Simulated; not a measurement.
# Hf3N2: from the listed structure to its properties

This session takes Hf3N2 and sets out to find the equilibrium cell and compute bands, density of states and charges.

Program: an electronic-structure code. Level of theory: DFT r2SCAN, scalar-relativistic, plane waves, PAW. These are calculated values, not measurements.

### Step 1. The system as given

Symmetry: R3m, No. 160, trigonal system. Conventional cell: a = 3.188 Å, b = 3.188 Å, c = 23.896 Å, α = 90.00°, β = 90.00°, γ = 120.00°. Around Hf (site symmetry 3m) lie 3 N at 2.26 Å. Around Hf (site symmetry 3m) lie 6 N at 2.28 to 2.32 Å. Hf (site symmetry 3m) has 3 N at 2.24 Å as nearest neighbours. N (site symmetry 3m) has 6 Hf at 2.26 to 2.28 Å as nearest neighbours. Around N (site symmetry 3m) lie 6 Hf at 2.24 to 2.32 Å.

Coordinates:

```cif
data_structure
_symmetry_space_group_name_H-M 'R3m:H'
_symmetry_Int_Tables_number 160
_cell_length_a 3.1881
_cell_length_b 3.1881
_cell_length_c 23.8958
_cell_angle_alpha 90.000
_cell_angle_beta 90.000
_cell_angle_gamma 120.000
_cell_volume 210.33
loop_
_atom_site_label
_atom_site_type_symbol
_atom_site_symmetry_multiplicity
_atom_site_Wyckoff_symbol
_atom_site_fract_x
_atom_site_fract_y
_atom_site_fract_z
_atom_site_occupancy
Hf1 Hf 3 a 0.00000 0.00000 0.00093 1
Hf2 Hf 3 a 0.00000 0.00000 0.22309 1
Hf3 Hf 3 a 0.66667 0.33333 0.11044 1
N1 N 3 a 0.33333 0.66667 0.27915 1
N2 N 3 a 0.33333 0.66667 0.16417 1
```

Source of the structure: the Materials Project (structure only).

### Step 2. Probe: one point at the start

input.yaml reads:

```yaml
crystal:
  lattice:
    - [1.594030058, 0.9203136831, 7.9652816906]
    - [-1.594030058, 0.9203136831, 7.9652816906]
    - [0.0, -1.8406273662, 7.9652816906]
  atoms:
    - { symbol: Hf, position: [0.999074, 0.999074, 0.999074] }
    - { symbol: Hf, position: [0.776915, 0.776915, 0.776915] }
    - { symbol: Hf, position: [0.222894, 0.222894, 0.222894] }
    - { symbol: "N", position: [0.387516, 0.387516, 0.387516] }
    - { symbol: "N", position: [0.502501, 0.502501, 0.502501] }
basis:
  ecutwfc: 500
kpoints:
  mp_grid: { grid: [6, 6, 6] }
hamiltonian:
  xc: r2scan
scf:
  occupations: { method: gaussian, width: 0.1 }
output:
  forces: true
  stress: true
  eigenvalues: true
```

Run with:

```
> dft run input.yaml --threads 1 --pin off --max-ram 2560MiB --backend cpu --events-out ev --progress --plain --runs-dir out
```

What it wrote, cut to the lines that bear on the results:

```text
Warning: RAYON_NUM_THREADS=1 ignored (pool sized by the plan → 1); use --threads N
[...]
Pseudopotentials: kind: paw
Pseudopotential: Hf, paw, valence charge 26, recommended cutoff 500 eV (meta_gga), Hf.paw
Pseudopotential: N, paw, valence charge 5, recommended cutoff 500 eV (meta_gga), N.paw
Functional definition: r2SCAN
[...]
Crystal: 5 atoms, lattice volume = 70.111 Å³
Basis set: ecut = 500 eV, 1775 PW (Γ), FFT grids on a1−a3, a2−a3, a3, exchange–correlation on 96×96×240 points (64 copies of the dense FFT grid, shifted against one another)
Bands: 53, of which v1, the nominal top of the filled ones, is band 44 counted from 1 (43 counted from 0)
Symmetry: 6 space group operations
Space group: R3m (ITA 160), of the structure as read, at distance tolerance 4.1e-5 Å
k-points: 32 of 216 (time reversal used)
[...]
SCF iter   1: F=—  HF=-47976.256506 eV  |F-HF|=—  |Δ(HF+E_count)|=         —  Δρ=1.39e-2  dr2=2.68e-1  dr2_τ=2.76e-1  ethr=1.77e-3  ⟨swp⟩=4.5  Hψ=5073  notcnv=0  defer=6
[...]
SCF iter  11: F=-47976.344709 eV  HF=-47976.344710 eV  |F-HF|=7.34e-8  |Δ(HF+E_count)|=   2.75e-8  Δρ=6.62e-6  dr2=3.43e-8  dr2_τ=3.60e-9  ethr=1.00e-10  ⟨swp⟩=5.0  Hψ=6470  notcnv=0
[...]
SCF converged after 11 iterations
Free energy (F): -47976.344709 eV
[...]
E sigma→0 (E₀):  -47976.339213 eV
Entropy (-TS):   -0.010994 eV (-2.199 meV/atom)
Fermi energy:    21.454164 eV
[...]
--- Forces (eV/Å), atoms counted from 1 ---
  atom   1  Hf     0.00000000    -0.00000000     0.12077598
  atom   2  Hf     0.00000000     0.00000000     0.00845051
  atom   3  Hf     0.00000000    -0.00000000    -0.14574901
  atom   4  N      0.00000000     0.00000000    -0.07998099
  atom   5  N     -0.00000000     0.00000000     0.09658426
[...]
--- Stress (GPa, compression-positive) ---
       -1.635942       0.000000      -0.000000
        0.000000      -1.635942      -0.000000
       -0.000000      -0.000000      -2.891181
  P = ⅓ Tr σ = -2.0544 GPa (-20.544 kbar)
--- Band table (eV; the first three rows and the last of 32) ---
[...]
```

It took 13 s on 1 thread of AMD EPYC 9R45 (Zen 5), shared host; peak memory 0.56 GiB.

Read-out: pressure -2.1 GPa, largest force 0.15 eV/Å, gap on this mesh none (metal). The gap decides the next run's mesh: 12×12×12 points.

### Step 3. Relaxing cell and atoms

input.yaml, as its differences from that of step 2:

```diff
@@ -14,3 +14,3 @@
 kpoints:
-  mp_grid: { grid: [6, 6, 6] }
+  mp_grid: { grid: [12, 12, 12] }
 hamiltonian:
@@ -23 +23,10 @@
   eigenvalues: true
+  write_density: true
+  write_potential: true
+  elf: true
+  volumetric_format: npy
+relax:
+  adjacent_minimum: "off"
+  f_tol: 0.005
+  max_steps: 80
+  cell: { stress_tol: 0.05 }
```

Run with:

```
> dft run input.yaml --threads 1 --pin off --max-ram 2560MiB --backend cpu --events-out ev --progress --plain --runs-dir out
```

What it wrote:

```text
Warning: RAYON_NUM_THREADS=1 ignored (pool sized by the plan → 1); use --threads N
basis.fft_grid_basis auto: the FFT boxes are laid along the combinations [[1, -1, 0], [0, 1, 0], [0, -1, 1]] of the cell's own vectors, 3.188, 8.175 and 3.188 Å long. The dense box has 24×60×24 points. Along the cell's own vectors, as sized, it would have 60×60×60, 6.25 times as many. Of the 6 symmetry operations that the crystal satisfies within crystal.symmetry.tolerance (time reversal apart; of a slab, those that keep its plane) the dense box along the cell's own vectors carries 6, and the one as laid loses 4 of those. basis.fft_grid_basis: typed keeps the cell's own vectors: state it where this run's energies or levels are differenced outside the engine with another run's, or held beside a run that keeps those vectors. Those combinations have planes normal to reciprocal vector 3, as the cell's own vectors have. Each planar average written beside output.write_density, output.write_potential has a row for each plane of the box: 24. The volumetric files lie along those combinations, not along the cell's own vectors: a cube or XSF file states them, and fields.json those of NumPy files.
Engine: dft, x86_64-unknown-linux-gnu
Pseudopotentials: kind: paw
Pseudopotential: Hf, paw, valence charge 26, recommended cutoff 500 eV (meta_gga), Hf.paw
Pseudopotential: N, paw, valence charge 5, recommended cutoff 500 eV (meta_gga), N.paw
Functional definition: r2SCAN
  parameter k0 = 0.174
  parameter k1 = 0.065
  parameter a1 = 4.9479
  exchange = r2scan_x(k0 = k0, k1 = k1, a1 = a1)
  correlation = r2scan_c
Crystal: 5 atoms, lattice volume = 70.111 Å³
Basis set: ecut = 500 eV, 1775 PW (Γ), FFT grids on a1−a2, a2, −a2+a3, exchange–correlation on 96×240×96 points (64 copies of the dense FFT grid, shifted against one another)
Bands: 53, of which v1, the nominal top of the filled ones, is band 44 counted from 1 (43 counted from 0)
Symmetry: 6 space group operations
Space group: R3m (ITA 160), of the structure as read, at distance tolerance 4.1e-5 Å
k-points: 189 of 1728 (time reversal used)
Non-local potential: Hf, projectors of the file, l = 0: 3, l = 1: 2, l = 2: 2, l = 3: 3
Non-local potential: N, projectors of the file, l = 0: 2, l = 1: 2, l = 2: 1
PAW form: soft (Blöchl's): semilocal exchange-correlation on the pseudo side does not see the compensation charge
PAW frozen core: Hf, regenerated for the run's functional (the file was generated under x = pbe(κ = 0.804, μ = 0.2195149727645171), c = pbe(β = 0.06672455060314922))
PAW frozen core: N, regenerated for the run's functional (the file was generated under x = pbe(κ = 0.804, μ = 0.2195149727645171), c = pbe(β = 0.06672455060314922))
PAW one-centre angular grid: Hf, 974 points (default); XC on 160 Gauss nodes
PAW one-centre angular grid: N, 302 points (default); XC on 160 Gauss nodes
Initial density: superposition of atomic densities (neutral atoms: chi_scale 0, normalization atom), corrected by the library's trained network
Initial wavefunctions: pseudopotential atomic-orbital guess
Functional: x = r2scan, c = r2scan; τ floored in thin density (d = 2e-4 eV/Å³)
SCF iter   1: F=—  HF=-47976.233509 eV  |F-HF|=—  |Δ(HF+E_count)|=         —  Δρ=1.41e-2  dr2=2.92e-1  dr2_τ=2.77e-1  ethr=1.77e-3  ⟨swp⟩=4.4  Hψ=29861  notcnv=0  defer=19
preconditioner: auto → Kerker (q_TF=auto, 2.834 Å⁻¹)  [metal: Δε(μ)=0.014 eV  Ē_g=18.775 eV  σ=0.100 eV  W_gap=0.08  n_scr=30 (ndim 8)  ℏωp=40.2 eV  f_vac=0.000  D(μ)=1.97/eV (n_scr^D=4)]
SCF iter   2: F=—  HF=-47976.328733 eV  |F-HF|=—  |Δ(HF+E_count)|=   9.52e-2  Δρ=8.52e-3  dr2=1.13e-1  dr2_τ=3.72e-3  ethr=3.32e-4  ⟨swp⟩=2.0  Hψ=18696  notcnv=0  defer=582
SCF iter   3: F=—  HF=-47976.323939 eV  |F-HF|=—  |Δ(HF+E_count)|=   4.79e-3  Δρ=5.47e-3  dr2=5.26e-2  dr2_τ=1.15e-3  ethr=1.28e-4  ⟨swp⟩=2.5  Hψ=15582  notcnv=0  defer=582
SCF iter   4: F=—  HF=-47976.321857 eV  |F-HF|=—  |Δ(HF+E_count)|=   2.08e-3  Δρ=1.56e-3  dr2=5.13e-3  dr2_τ=1.48e-4  ethr=5.98e-5  ⟨swp⟩=2.0  Hψ=10934  notcnv=0  defer=582
SCF iter   5: F=—  HF=-47976.321522 eV  |F-HF|=—  |Δ(HF+E_count)|=   3.35e-4  Δρ=5.79e-4  dr2=3.21e-4  dr2_τ=2.67e-5  ethr=5.83e-6  ⟨swp⟩=2.2  Hψ=13614  notcnv=0  defer=582
SCF iter   6: F=—  HF=-47976.321600 eV  |F-HF|=—  |Δ(HF+E_count)|=   7.80e-5  Δρ=3.02e-4  dr2=9.90e-5  dr2_τ=1.10e-5  ethr=3.65e-7  ⟨swp⟩=2.0  Hψ=17187  notcnv=0  defer=582
SCF iter   7: F=—  HF=-47976.321495 eV  |F-HF|=—  |Δ(HF+E_count)|=   1.05e-4  Δρ=1.26e-4  dr2=2.68e-5  dr2_τ=3.02e-6  ethr=1.12e-7  ⟨swp⟩=2.0  Hψ=18325  notcnv=0  defer=582
SCF iter   8: F=—  HF=-47976.321495 eV  |F-HF|=—  |Δ(HF+E_count)|=   1.07e-7  Δρ=5.57e-5  dr2=2.29e-6  dr2_τ=1.90e-7  ethr=3.05e-8  ⟨swp⟩=2.0  Hψ=15448  notcnv=0  defer=582
SCF iter   9: F=—  HF=-47976.321495 eV  |F-HF|=—  |Δ(HF+E_count)|=   4.16e-9  Δρ=2.41e-5  dr2=4.95e-7  dr2_τ=8.33e-8  ethr=2.60e-9  ⟨swp⟩=2.0  Hψ=17747  notcnv=0  defer=582
SCF iter  10: F=—  HF=-47976.321495 eV  |F-HF|=—  |Δ(HF+E_count)|=   2.85e-8  Δρ=1.10e-5  dr2=1.01e-7  dr2_τ=1.54e-8  ethr=5.62e-10  ⟨swp⟩=2.0  Hψ=17368  notcnv=0  defer=582
SCF iter  11: F=-47976.321495 eV  HF=-47976.321495 eV  |F-HF|=7.69e-8  |Δ(HF+E_count)|=   2.18e-8  Δρ=6.35e-6  dr2=3.18e-8  dr2_τ=3.85e-9  ethr=1.14e-10  ⟨swp⟩=13.8  Hψ=81523  notcnv=0
SCF 1 converged in 11 iterations: F = -47976.321495 eV  dr2 = 3.18e-8
relax step   1: F+E_penalty+E_count = -47976.32149483 eV  Δ(F+E_penalty+E_count) = +0.000e0 eV  max|allowed force component| = 9.901e-2 eV/Å  Δτ_max = 0.0000 Å  P = -2.022 GPa  Ω = 70.111 Å³  (11 SCF iters, dr2 threshold 1.00e-7 eV, accepted)
[... from here on, the SCF cycles and remarks between the steps are left out ...]
relax step   2: F+E_penalty+E_count = -47976.19321648 eV  Δ(F+E_penalty+E_count) = +1.283e-1 eV  max|allowed force component| = 1.227e0 eV/Å  Δτ_max = 0.0648 Å  P = +5.353 GPa  Ω = 67.486 Å³  energy of the carried Pulay correction = +5.841e-4 eV  (10 SCF iters, dr2 threshold 5.00e-7 eV, rejected (line search))
relax step   3: F+E_penalty+E_count = -47976.32654597 eV  Δ(F+E_penalty+E_count) = -5.051e-3 eV  max|allowed force component| = 4.831e-2 eV/Å  Δτ_max = 0.0029 Å  P = -0.002 GPa  Ω = 69.492 Å³  energy of the carried Pulay correction = +1.358e-4 eV  (16 SCF iters, accepted)
relax step   4: F+E_penalty+E_count = -47976.32679451 eV  Δ(F+E_penalty+E_count) = -2.485e-4 eV  max|allowed force component| = 1.935e-2 eV/Å  Δτ_max = 0.0026 Å  P = +0.054 GPa  Ω = 69.478 Å³  energy of the carried Pulay correction = +1.389e-4 eV  (6 SCF iters, dr2 threshold 1.46e-7 eV, accepted)
relax step   5: F+E_penalty+E_count = -47976.32685775 eV  Δ(F+E_penalty+E_count) = -6.324e-5 eV  max|allowed force component| = 5.710e-3 eV/Å  Δτ_max = 0.0015 Å  P = +0.008 GPa  Ω = 69.502 Å³  energy of the carried Pulay correction = +1.335e-4 eV  (7 SCF iters, dr2 threshold 2.78e-8 eV, accepted)
relax step   6: F+E_penalty+E_count = -47976.32684203 eV  Δ(F+E_penalty+E_count) = +1.572e-5 eV  max|allowed force component| = 2.202e-2 eV/Å  Δτ_max = 0.0010 Å  P = +0.016 GPa  Ω = 69.502 Å³  energy of the carried Pulay correction = +1.335e-4 eV  (9 SCF iters, dr2 threshold 2.04e-9 eV, rejected (line search))
relax step   7: F+E_penalty+E_count = -47976.32685875 eV  Δ(F+E_penalty+E_count) = -1.006e-6 eV  max|allowed force component| = 3.153e-4 eV/Å  Δτ_max = 0.0004 Å  P = -0.000 GPa  Ω = 69.507 Å³  energy of the carried Pulay correction = +1.324e-4 eV  (10 SCF iters, accepted)
relax step   8: F+E_penalty+E_count = -47976.32672822 eV  Δ(F+E_penalty+E_count) = +1.305e-4 eV  max|allowed force component| = 2.887e-4 eV/Å  Δτ_max = 0.0000 Å  P = +0.001 GPa  Ω = 69.507 Å³  stress off target by 2.91e-3 GPa  SCF on the basis re-selected at this cell (its energy is not comparable with the rows above)  (5 SCF iters)
basis re-selected at this cell: Δ(F+E_penalty+E_count) = +1.305e-4 eV, ΔP = +0.001 GPa vs the last step (what re-selecting the basis moved, of the pressure what is left beyond the Pulay correction that the steps carried, after the strain that the cell walked since its last selection, with what the two solves' SCF thresholds leave and, on support functions, any second-order correction that the steps lacked; it is no measure of the basis error at this ecutwfc). This SCF's stress stands 2.91e-3 GPa from its target on what of the cell is left free (relax.cell.stress_tol is 5.00e-2 GPa) and its largest allowed force component is 2.89e-4 eV/Å (relax.f_tol is 5.00e-3 eV/Å): within both
SCF converged after 5 iterations
Free energy (F): -47976.326728 eV
Harris-Foulkes:  -47976.326728 eV  (|F-HF|=0.00e0)
Internal energy: -47976.314799 eV  (E = F + TS)
E sigma→0 (E₀):  -47976.320764 eV
Entropy (-TS):   -0.011929 eV (-2.386 meV/atom)
Fermi energy:    21.651694 eV
--- Per-component energies (eV) ---
  E_band       = 299.586091
  E_kinetic    = 1537.197605
  E_local      = -14793.633881  (includes V_loc(G=0)·N_el)
  E_nonlocal   = -3655.279567
  E_hartree    = 6992.747175
  E_xc         = -972.088481
  E_vxc        = -1052.344246  (∫ρ·V_xc dr)
  E_paw        = -21113.720572  (= ΣΔE_a)
  E_vpaw       = 4225.388364  (= ΣTr[D̂ρ^β])
  E_aug_tail   = 0.000031  (compensation charges beyond the density's cutoff)
  E_vtau       = 52.763144  (kinetic-family band-sum trace: ∫τ·v_τ [+ j·A + Jᵃ·Aᵃ] dr)
  E_ewald      = -15972.442546
  E_core_change = 0.905436  (= ΣΔE_core)
  E_smearing   = -0.011929  (= −TS)
  E_closure    = 0.000000  (closes the sum)
  Σ components = -47976.326728   (vs F -47976.326728, Δ=0.00e0)
--- Forces (eV/Å), atoms counted from 1 ---
  atom   1  Hf    -0.00000000    -0.00000000     0.00004088
  atom   2  Hf     0.00000000     0.00000000    -0.00002678
  atom   3  Hf    -0.00000000    -0.00000000    -0.00027839
  atom   4  N      0.00000000     0.00000000    -0.00002116
  atom   5  N      0.00000000     0.00000000     0.00028948
  max |Σ_I F_I| component: 4.03e-6 eV/Å
--- Stress (GPa, compression-positive) ---
       -0.000446       0.000000       0.000000
        0.000000      -0.000446      -0.000000
        0.000000      -0.000000       0.002915
  P = ⅓ Tr σ = 0.0007 GPa (0.007 kbar)
--- Band table (eV; the first three rows and the last of 189) ---
  k-point 0: bands = ["-42.5359", "-41.9421", "-41.9110", "-10.8921", "-10.3014", "-10.3014", "-10.2744", "-9.7758", "-9.7078", "-9.7078", "-9.6519", "-9.6519", "4.1967", "5.5662", "9.0542", "9.0575", "9.0575", "9.0764", "9.1019", "9.1019", "9.1470", "9.6369", "9.6622", "9.6688", "9.6688", "9.6743", "9.6743", "9.6925", "9.6961", "9.7110", "9.7110", "9.7288", "9.7288", "9.7335", "9.7544", "13.5379", "16.3921", "16.8209", "16.8209", "17.3489", "17.3489", "18.2719", "22.1427", "22.9442", "22.9442", "22.9494", "23.9594", "23.9594", "24.1567", "24.4517", "24.4517", "24.5784", "25.9989"]
[... 3 lines left out ...]
--- Relaxed structure (7 steps of the walk, 5 accepted, 1 SCFs on fresh bases) ---
  F+E_penalty+E_count = -47976.32672822 eV   max|allowed force component| = 2.887e-4 eV/Å   (the final SCF, on the basis selected at the relaxed cell)
  cell:  # Å, volume = 69.5072 Å³
    - [1.592272316825421, 0.9192988507423465, 7.914150978310553]
    - [-1.592272316825421, 0.9192988507423465, 7.914150978310553]
    - [1.2936651496796335e-32, -1.8385977014846941, 7.914150978310553]
  atoms:
    - { symbol: Hf, position: [0.9991841176393206, 0.9991841176393206, 0.9991841176393206] }
    - { symbol: Hf, position: [0.7768724779794612, 0.7768724779794612, 0.7768724779794611] }
    - { symbol: Hf, position: [0.2227473130235135, 0.2227473130235135, 0.22274731302351353] }
    - { symbol: N, position: [0.38737622943660227, 0.38737622943660227, 0.38737622943660227] }
    - { symbol: N, position: [0.5027198619211025, 0.5027198619211025, 0.5027198619211025] }
```

Run time: 10 min. Hardware: 1 thread of AMD EPYC 9R45 (Zen 5), shared host; peak memory 1 GiB.

The steps of the relaxation:

| step | E - E(step 1) (eV/cell) | largest force component (eV/Å) | pressure (GPa) | volume (Å³) |
| --- | --- | --- | --- | --- |
| 1 | 0.0000 | 0.0990 | -2.02 | 70.11 |
| 2 | 0.1283 | 1.2267 | 5.35 | 67.49 |
| 3 | -0.0051 | 0.0483 | 0.00 | 69.49 |
| 4 | -0.0053 | 0.0194 | 0.05 | 69.48 |
| 5 | -0.0054 | 0.0057 | 0.01 | 69.50 |
| 6 | -0.0053 | 0.0220 | 0.02 | 69.50 |
| 7 | -0.0054 | 0.0003 | 0.00 | 69.51 |
| 8 | -0.0052 | 0.0003 | 0.00 | 69.51 |

Step 1 is the start. Step 8 repeats the geometry before it on a plane-wave basis chosen anew for that cell, so its energy need not be comparable with the rows above. Steps 2, 6 were tried and not accepted.

Lengths and angles in the start's conventional setting:

|  | before | after | change |
| --- | --- | --- | --- |
| a (Å) | 3.188 | 3.185 | -0.1 % |
| b (Å) | 3.188 | 3.185 | -0.1 % |
| c (Å) | 23.896 | 23.742 | -0.6 % |
| volume (Å³/atom) | 14.02 | 13.90 | -0.9 % |
| shortest distance (Å) | 2.244 | 2.233 | -0.5 % |
| space group (0.01 Å) | R3m | R3m | same |

The run keeps the 6 symmetry operations of the start, so it could not have lowered the symmetry.

The maps below are laid out on this run's own conventional cell (a, b, c = 3.185, 3.185, 23.742 Å).

Density in a lattice plane of the grid's cell (edges 3.18 and 23.74 Å, at 0.000 of the third edge), which holds Hf and N.

Values in e/Å³, 12 rows by 6 columns:
```
 0.23  0.22  0.24  0.31  0.24  0.22
 0.17  0.19  0.36  0.55  0.36  0.19
 6.25  2.06  0.33  0.31  0.33  2.06
 0.16  0.18  0.48  1.10  0.48  0.18
 0.13  0.15  0.24  0.38  0.24  0.15
 3.46  2.04  0.38  0.16  0.38  2.05
 1.15  0.66  0.32  0.34  0.32  0.66
 0.24  0.22  0.49  1.11  0.48  0.22
 5.89  1.94  0.25  0.18  0.25  1.94
 0.17  0.19  0.36  0.55  0.36  0.19
 0.15  0.17  0.32  0.51  0.32  0.17
35.44 11.07  0.55  0.18  0.55 11.07
```
Columns run along the first of these edges and rows up along the second, over one cell in 6 and 12 even steps from the bottom left corner. Atoms in the plane (fractional): Hf at (1.00, 1.00), Hf at (0.00, 0.78), Hf at (1.00, 0.22), N at (1.00, 0.39), N at (1.00, 0.50).

ELF in the same plane.

Ten even steps from ' ' (0.01) to '@' (0.84):
```
..::==**==::
@@++..--..++
::::======::
@@##..==..##
@@++..++..++
--::::::::::
##--..--..--
##++--::--++
**::..==..::
  %%**..**%%
....::==::..
==@@++  ++@@
%%++..::..++
%%**::..::**
@@++..++..++
@@##..==..##
::::--==--::
**::..--..::
  ..++%%++..
%%@@::..::@@
```
Columns run along the first of these edges and rows up along the second, over one cell in 6 and 20 even steps from the bottom left corner. Atoms in the plane (fractional): Hf at (1.00, 1.00), Hf at (0.00, 0.78), Hf at (1.00, 0.22), N at (1.00, 0.39), N at (1.00, 0.50).

Both are smooth fields of the valence electrons: close to the nuclei they are not physical.

Maxima of ELF outside the ion cores: 0.85 between the atoms, 1.9 Å from Hf; 0.82 in the shell around N, 0.6 Å from N.

(Part 1 of 2 ends here.)
